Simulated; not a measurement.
# Al8Cu5: the cost of one run

Program: an electronic-structure code. Level of theory: DFT PBE, scalar-relativistic, plane waves, PAW. These are calculated values, not measurements.

## Step 1: Starting point

Symmetry: Pmm2, No. 25, orthorhombic system. The conventional cell has a = 4.061 Å, b = 5.702 Å, c = 25.731 Å, α = 90.00°, β = 90.00°, γ = 90.00°. Around Al (site symmetry m) lie 3 Cu at 2.48 Å and 4 Al at 2.85 to 2.87 Å. Cu (site symmetry mm2) is surrounded by 6 Al at 2.48 Å. Around Al (site symmetry m) lie 4 Cu at 2.48 Å and 6 Al at 2.85 to 2.87 Å. Cu (site symmetry mm2) is surrounded by 8 Al at 2.48 Å. Cu (site symmetry mm2) is surrounded by 6 Al at 2.48 Å and 1 Cu at 2.64 Å. Only part of the 9 independent sites is listed.

Coordinates:

```cif
data_structure
_symmetry_space_group_name_H-M 'P 1'
_symmetry_Int_Tables_number 1
_cell_length_a 4.0607
_cell_length_b 5.7022
_cell_length_c 25.7310
_cell_angle_alpha 90.000
_cell_angle_beta 90.000
_cell_angle_gamma 90.000
_cell_volume 595.79
loop_
_atom_site_label
_atom_site_type_symbol
_atom_site_fract_x
_atom_site_fract_y
_atom_site_fract_z
_atom_site_occupancy
Al1 Al 0.00000 0.25000 0.33034 1
Al2 Al 0.00000 0.75000 0.33034 1
Cu1 Cu 0.50000 0.00000 0.33034 1
Al3 Al 0.50000 0.75000 0.40925 1
Al4 Al 0.50000 0.25000 0.40925 1
Cu2 Cu 0.00000 0.50000 0.40925 1
Al5 Al 0.00000 0.25000 0.48815 1
Al6 Al 0.00000 0.75000 0.48815 1
Cu3 Cu 0.50000 0.00000 0.48815 1
Al7 Al 0.50000 0.75000 0.56706 1
Al8 Al 0.50000 0.25000 0.56706 1
Cu4 Cu 0.00000 0.50000 0.56706 1
Cu5 Cu 0.00000 0.50000 0.66966 1
```

Slab cut from the bulk at the bulk's listed lattice constants, lower half held.

## Step 2: Relaxing the atoms

input.yaml

```yaml
crystal:
  lattice:
    - [4.060675, 0.0, 0.0]
    - [0.0, 5.702188, 0.0]
    - [0.0, 0.0, 25.7310125998]
  atoms:
    - { symbol: Al, position: [0.0, 0.25, 0.3303406723] }
    - { symbol: Al, position: [0.0, 0.75, 0.3303406723] }
    - { symbol: Cu, position: [0.5, 0.0, 0.3303406723] }
    - { symbol: Al, position: [0.5, 0.75, 0.4092469153] }
    - { symbol: Al, position: [0.5, 0.25, 0.4092469153] }
    - { symbol: Cu, position: [0.0, 0.5, 0.4092469153] }
    - { symbol: Al, position: [0.0, 0.25, 0.4881531583] }
    - { symbol: Al, position: [0.0, 0.75, 0.4881531583] }
    - { symbol: Cu, position: [0.5, 0.0, 0.4881531583] }
    - { symbol: Al, position: [0.5, 0.75, 0.5670594013] }
    - { symbol: Al, position: [0.5, 0.25, 0.5670594013] }
    - { symbol: Cu, position: [0.0, 0.5, 0.5670594013] }
    - { symbol: Cu, position: [0.0, 0.5, 0.6696593277], spin: 1.0 }
basis:
  ecutwfc: 420.0
  fft_grid_basis: typed
kpoints:
  mp_grid: { grid: [6, 5, 1] }
hamiltonian:
  xc: pbe
  pseudopotentials: { kind: paw }
scf:
  occupations: { method: gaussian, width: 0.1 }
output:
  forces: true
  eigenvalues: true
  populations: true
efield:
  axis: 3
  dipole_correction: true
  ramp_width: 0.04
magnetization:
  spin_polarized: true
relax:
  adjacent_minimum: "off"
  f_tol: 0.04
  max_steps: 40
  constraints: [{ sites: [0, 1, 2, 3, 4, 5] }]
```

On the command line:

```sh
> dft run input.yaml --threads 2 --pin off --max-ram 4423MiB --backend cpu --events-out ev --progress --plain --runs-dir out
```

What time and memory should one allow on 2 threads of Intel Xeon 6975P-C (Granite Rapids), shared host?

About 3.8 min, with a peak of 1.4 GiB.
